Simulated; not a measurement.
# ClH₂PSSi: one molecule under many settings, part 2 of 2

Gaussian basis; the settings change from run to run. Earlier steps stand in the parts before.

### Step 7. RPA/cc-pVTZ

This run has atoms shaken by 0.03 Å, density fitting with cc-pVTZ-jkfit, correlated electrons set to outside_noble_gas.

in.yaml reads:

```yaml
crystal:
  periodic: [false, false, false]
  atoms:
    - {symbol: Cl, position_ang: [-1.699887, 0.988239, -1.018636]}
    - {symbol: Si, position_ang: [0.089984, 0.150487, -0.701731]}
    - {symbol: P, position_ang: [0.896860, -0.026363, 1.391456]}
    - {symbol: S, position_ang: [0.201711, -1.780640, 0.200441]}
    - {symbol: H, position_ang: [0.995944, 0.371936, -1.780589]}
    - {symbol: H, position_ang: [-0.380720, 0.331758, 1.944639]}
basis:
  gaussian: {orbitals: cc-pVTZ, fitting: {mean_field: cc-pVTZ-jkfit}}
hamiltonian: {xc: {name: HF}}
correlation: {method: rpa, electrons: outside_noble_gas}
```

Command:

```sh
$ dft run in.yaml --threads 2 --pin off --events-out ev --progress --plain --max-ram 4352MiB
```

The program printed:

```text
Functional definition: HF
  name "HF"
  cite "Fock, Z. Phys. 61, 126 (1930) doi:10.1007/BF01340294"
  parent pbe
  exchange = exact_x
  correlation = 0
544 factors; integrals over basis functions are off by at most 7.3e-1 eV
mean field evaluation 1: about -40489.3406 eV, gradient 1.8e1 eV
mean field evaluation 2: about -40490.3848 eV, gradient 8.7e0 eV
mean field evaluation 4: about -40490.6568 eV, gradient 5.1e-1 eV
mean field -40490.65997772 eV, -1488.0043086262 hartree, gradient 1.2e-6 eV, S^2 0.000000; 0 other end points of the search recorded, 0 dependent functions left out
20 core orbitals not correlated: weight in the atoms' cores, before any rotation towards them, 1.000 or more for the frozen orbitals, at most 0.000 for the correlated occupied ones
reference -40490.65997772 eV, -1488.0043086262 hartree; 12, 12 occupied and 132, 132 virtual orbitals, 544 factors
Total energy: -40510.65542814 eV, -1488.7391278758 hartree
```

It took 1.2 s on 2 threads of Arm Neoverse V2, shared host.

### Step 8. r2SCAN0/6-31G*

This run has charge +1, multiplicity 2, finite nuclei, D4 dispersion.

in.yaml reads:

```yaml
crystal:
  periodic: [false, false, false]
  atoms:
    - {symbol: Cl, position_ang: [-1.703547, 0.977335, -1.052595]}
    - {symbol: Si, position_ang: [0.104189, 0.111690, -0.680308]}
    - {symbol: P, position_ang: [0.873056, -0.060798, 1.373380]}
    - {symbol: S, position_ang: [0.157041, -1.775515, 0.200002]}
    - {symbol: H, position_ang: [0.998371, 0.376213, -1.819985]}
    - {symbol: H, position_ang: [-0.386910, 0.306975, 1.933305]}
basis:
  gaussian: {orbitals: "6-31G*", nuclear_model: gaussian}
total_charge: 1
magnetization: {spin_polarized: true, initial_magnetization: 1}
hamiltonian: {xc: {name: r2SCAN0}, dispersion: d4}
output: {forces: true}
```

The command is unchanged.

The program printed:

```text
Functional definition: r2SCAN0
  name "r2SCAN0"
  cite "Bursch, Neugebauer, Ehlert & Grimme, J. Chem. Phys. 156, 134105 (2022) doi:10.1063/5.0086040"
  cite "Furness, Kaplan, Ning, Perdew & Sun, J. Phys. Chem. Lett. 11, 8208 (2020) doi:10.1021/acs.jpclett.0c02405"
  cite "Furness, Kaplan, Ning, Perdew & Sun, J. Phys. Chem. Lett. 11, 9248 (2020) doi:10.1021/acs.jpclett.0c03077"
  parent r2scan
  parameter a = 0.25
  parameter k0 = 0.174
  parameter k1 = 0.065
  parameter a1 = 4.9479
  exchange = (1 - a)*r2scan_x(k0 = k0, k1 = k1, a1 = a1) + a*exact_x
  correlation = r2scan_c
724 factors; integrals over basis functions are off by at most 7.7e-4 eV
mean field evaluation 1: about -40542.0447 eV, gradient 1.7e1 eV
mean field evaluation 2: about -40540.5745 eV, gradient 2.2e1 eV
mean field evaluation 4: about -40543.8895 eV, gradient 1.9e0 eV
mean field evaluation 8: about -40544.1030 eV, gradient 3.7e-1 eV
mean field evaluation 16: about -40544.1081 eV, gradient 2.3e-2 eV
mean field evaluation 32: about -40544.1081 eV, gradient 5.9e-5 eV
mean field -40544.10812049 eV, -1489.9684916444 hartree, gradient 3.2e-5 eV, S^2 0.761081; 2 other end points of the search recorded, 0 dependent functions left out
the calculation of the forces begins
reference -40544.10812901 eV, -1489.9684919576 hartree; 32, 31 occupied and 48, 49 virtual orbitals, 724 factors
Total energy: -40544.16466794 eV, -1489.9705697250 hartree
Atom 0 at    -1.703547     0.977335    -1.052595 Å, force     0.635527    -0.602683     0.375206 eV/Å
Atom 1 at     0.104189     0.111690    -0.680308 Å, force    -0.133995     2.104180    -1.747421 eV/Å
Atom 2 at     0.873056    -0.060798     1.373380 Å, force    -0.907325    -0.301295    -0.877267 eV/Å
Atom 3 at     0.157041    -1.775515     0.200002 Å, force    -0.030219    -0.584342     1.302148 eV/Å
Atom 4 at     0.998371     0.376213    -1.819985 Å, force     0.096243    -0.197733     0.289441 eV/Å
Atom 5 at    -0.386910     0.306975     1.933305 Å, force     0.339769    -0.418128     0.657893 eV/Å
Dipole moment:     0.487858    -0.115195     0.375488 e Å
```

Run time: 9 s. Hardware: 2 threads of Arm Neoverse V2, shared host.

Largest force 2.738 eV/Å, ⟨S²⟩ 0.761.

### Step 9. SVWN5/def2-SVP

Set apart from the defaults: high accuracy, the search for lower states set to full.

in.yaml: that of step 8 with these lines changed.

```diff
@@ -10,6 +10,6 @@
 basis:
-  gaussian: {orbitals: "6-31G*", nuclear_model: gaussian}
-total_charge: 1
-magnetization: {spin_polarized: true, initial_magnetization: 1}
-hamiltonian: {xc: {name: r2SCAN0}, dispersion: d4}
+  gaussian: {orbitals: def2-SVP}
+hamiltonian: {xc: {name: SVWN5}}
+accuracy: high
+scf: {lower_state_search: full}
 output: {forces: true}
```

Launched as before.

The program printed:

```text
Functional definition: SVWN5
  name "SVWN5"
  cite "Dirac, Proc. Camb. Phil. Soc. 26, 376 (1930) doi:10.1017/S0305004100016108"
  cite "Slater, Phys. Rev. 81, 385 (1951) doi:10.1103/PhysRev.81.385"
  cite "Vosko, Wilk & Nusair, Can. J. Phys. 58, 1200 (1980) doi:10.1139/p80-159"
  exchange = slater_x
  correlation = vwn5_c
1619 factors; integrals over basis functions are off by at most 3.8e-9 eV
mean field evaluation 1: about -40402.1255 eV, gradient 1.6e1 eV
mean field evaluation 2: about -40402.1147 eV, gradient 1.6e1 eV
mean field evaluation 4: about -40402.8374 eV, gradient 5.4e0 eV
mean field evaluation 8: about -40402.9366 eV, gradient 1.5e-1 eV
mean field evaluation 16: about -40402.9367 eV, gradient 8.0e-6 eV
mean field -40402.93673035 eV, -1484.7805387461 hartree, gradient 1.4e-8 eV, S^2 0.000000; 0 other end points of the search recorded, 0 dependent functions left out
the calculation of the forces begins
reference -40402.93673302 eV, -1484.7805388442 hartree; 32, 32 occupied and 50, 50 virtual orbitals, 1619 factors
Total energy: -40402.93673302 eV, -1484.7805388442 hartree
Atom 0 at    -1.703547     0.977335    -1.052595 Å, force    -0.250190     0.104828    -0.016064 eV/Å
Atom 1 at     0.104189     0.111690    -0.680308 Å, force    -0.067843     0.044333     0.000138 eV/Å
Atom 2 at     0.873056    -0.060798     1.373380 Å, force     0.601559     0.059874     0.171741 eV/Å
Atom 3 at     0.157041    -1.775515     0.200002 Å, force    -0.084864    -0.430754    -0.060221 eV/Å
Atom 4 at     0.998371     0.376213    -1.819985 Å, force     0.239073     0.066913    -0.265313 eV/Å
Atom 5 at    -0.386910     0.306975     1.933305 Å, force    -0.437735     0.154806     0.169720 eV/Å
Dipole moment:     0.020895     0.204116    -0.050905 e Å
```

Run time: 2.1 s. Hardware: 2 threads of Arm Neoverse V2, shared host.

Largest force 0.628 eV/Å, dipole 1.02 D.

### Step 10. rPW86-PBE/def2-TZVPP

Set apart from the defaults: atoms shaken by 0.03 Å, high accuracy.

in.yaml reads:

```yaml
crystal:
  periodic: [false, false, false]
  atoms:
    - {symbol: Cl, position_ang: [-1.699708, 0.980220, -1.036694]}
    - {symbol: Si, position_ang: [0.124873, 0.137653, -0.645877]}
    - {symbol: P, position_ang: [0.856489, -0.042931, 1.369782]}
    - {symbol: S, position_ang: [0.125906, -1.754731, 0.209334]}
    - {symbol: H, position_ang: [1.015547, 0.393691, -1.807713]}
    - {symbol: H, position_ang: [-0.427178, 0.263423, 1.954720]}
basis:
  gaussian: {orbitals: def2-TZVPP}
hamiltonian: {xc: {name: rPW86-PBE}}
accuracy: high
output: {forces: true}
```

The command is unchanged.

The program printed:

```text
Functional definition: rPW86-PBE
  name "rPW86-PBE"
  cite "Murray, Lee & Langreth, J. Chem. Theory Comput. 5, 2754 (2009) doi:10.1021/ct900365q"
  cite "Perdew, Burke & Ernzerhof, Phys. Rev. Lett. 77, 3865 (1996) doi:10.1103/PhysRevLett.77.3865"
  parent pbe
  exchange = rpw86_x
  correlation = pbe_c
3193 factors; integrals over basis functions are off by at most 9.8e-9 eV
mean field evaluation 1: about -40595.2959 eV, gradient 2.6e1 eV
mean field evaluation 2: about -40594.1080 eV, gradient 3.6e1 eV
mean field evaluation 4: about -40597.2954 eV, gradient 2.5e0 eV
mean field evaluation 8: about -40597.3023 eV, gradient 2.1e-1 eV
mean field evaluation 16: about -40597.3025 eV, gradient 2.9e-4 eV
mean field -40597.30245530 eV, -1491.9233473923 hartree, gradient 5.8e-8 eV, S^2 0.000000; 0 other end points of the search recorded, 0 dependent functions left out
the calculation of the forces begins
reference -40597.30246692 eV, -1491.9233478195 hartree; 32, 32 occupied and 164, 164 virtual orbitals, 3193 factors
Total energy: -40597.30246692 eV, -1491.9233478195 hartree
Atom 0 at    -1.699708     0.980220    -1.036694 Å, force    -0.339624     0.239153    -0.127371 eV/Å
Atom 1 at     0.124873     0.137653    -0.645877 Å, force    -0.157873     0.310083    -1.152622 eV/Å
Atom 2 at     0.856489    -0.042931     1.369782 Å, force     0.288680     0.134547     1.283274 eV/Å
Atom 3 at     0.125906    -1.754731     0.209334 Å, force     0.059390    -0.848417    -0.109879 eV/Å
Atom 4 at     1.015547     0.393691    -1.807713 Å, force    -0.045229    -0.005610     0.146854 eV/Å
Atom 5 at    -0.427178     0.263423     1.954720 Å, force     0.194655     0.170243    -0.040254 eV/Å
Dipole moment:     0.090920     0.168444    -0.008909 e Å
```

Run time: 21 s. Hardware: 2 threads of Arm Neoverse V2, shared host; peak memory 0.94 GiB.

Largest force 1.322 eV/Å, dipole 0.92 D.

### Step 11. The runs in one table

```csv
level,charge,multiplicity,geometry,functions,energy (eV),time
PBE0/x2c-TZVPPall,0,3,relaxed,196,-40649.347,16 s
wPBEh/6-31G,0,1,relaxed,56,-40540.100,1.5 s
SVWN5/def2-mTZVP,1,2,relaxed,94,-40407.100,2.1 s
HSE06/6-31G*,0,1,scaled,80,-40541.205,1.4 s
B3LYP/cc-pVTZ-DK,0,1,"shaken, point charge",164,-40669.600,3.9 s
RPA/cc-pVTZ,0,1,shaken,164,-40510.655,1.2 s
r2SCAN0/6-31G*,1,2,relaxed,80,-40544.165,9 s
SVWN5/def2-SVP,0,1,relaxed,82,-40402.937,2.1 s
rPW86-PBE/def2-TZVPP,0,1,shaken,196,-40597.302,21 s
```

### Step 12. Summary of results

What follows sums up all 2 parts.

| quantity | value |
| --- | --- |
| runs | 9 |
| quickest | RPA/cc-pVTZ, 1.2 s |
| slowest | rPW86-PBE/def2-TZVPP, 21 s |
| spread of total energies, same state and geometry | 137.2 eV |
| dipole, same state and geometry | 1.02 to 1.52 D |

In words: rPW86-PBE/def2-TZVPP took 17 times as long as RPA/cc-pVTZ. The jobs differ in tasks and options as well as level. The totals spread over 137 eV; they can't be compared across methods or bases. At the PBE0-D4/def2-TZVP geometry and in the same state, runs without warnings or point charges leave forces up to 3.76 eV/Å (wPBEh/6-31G).
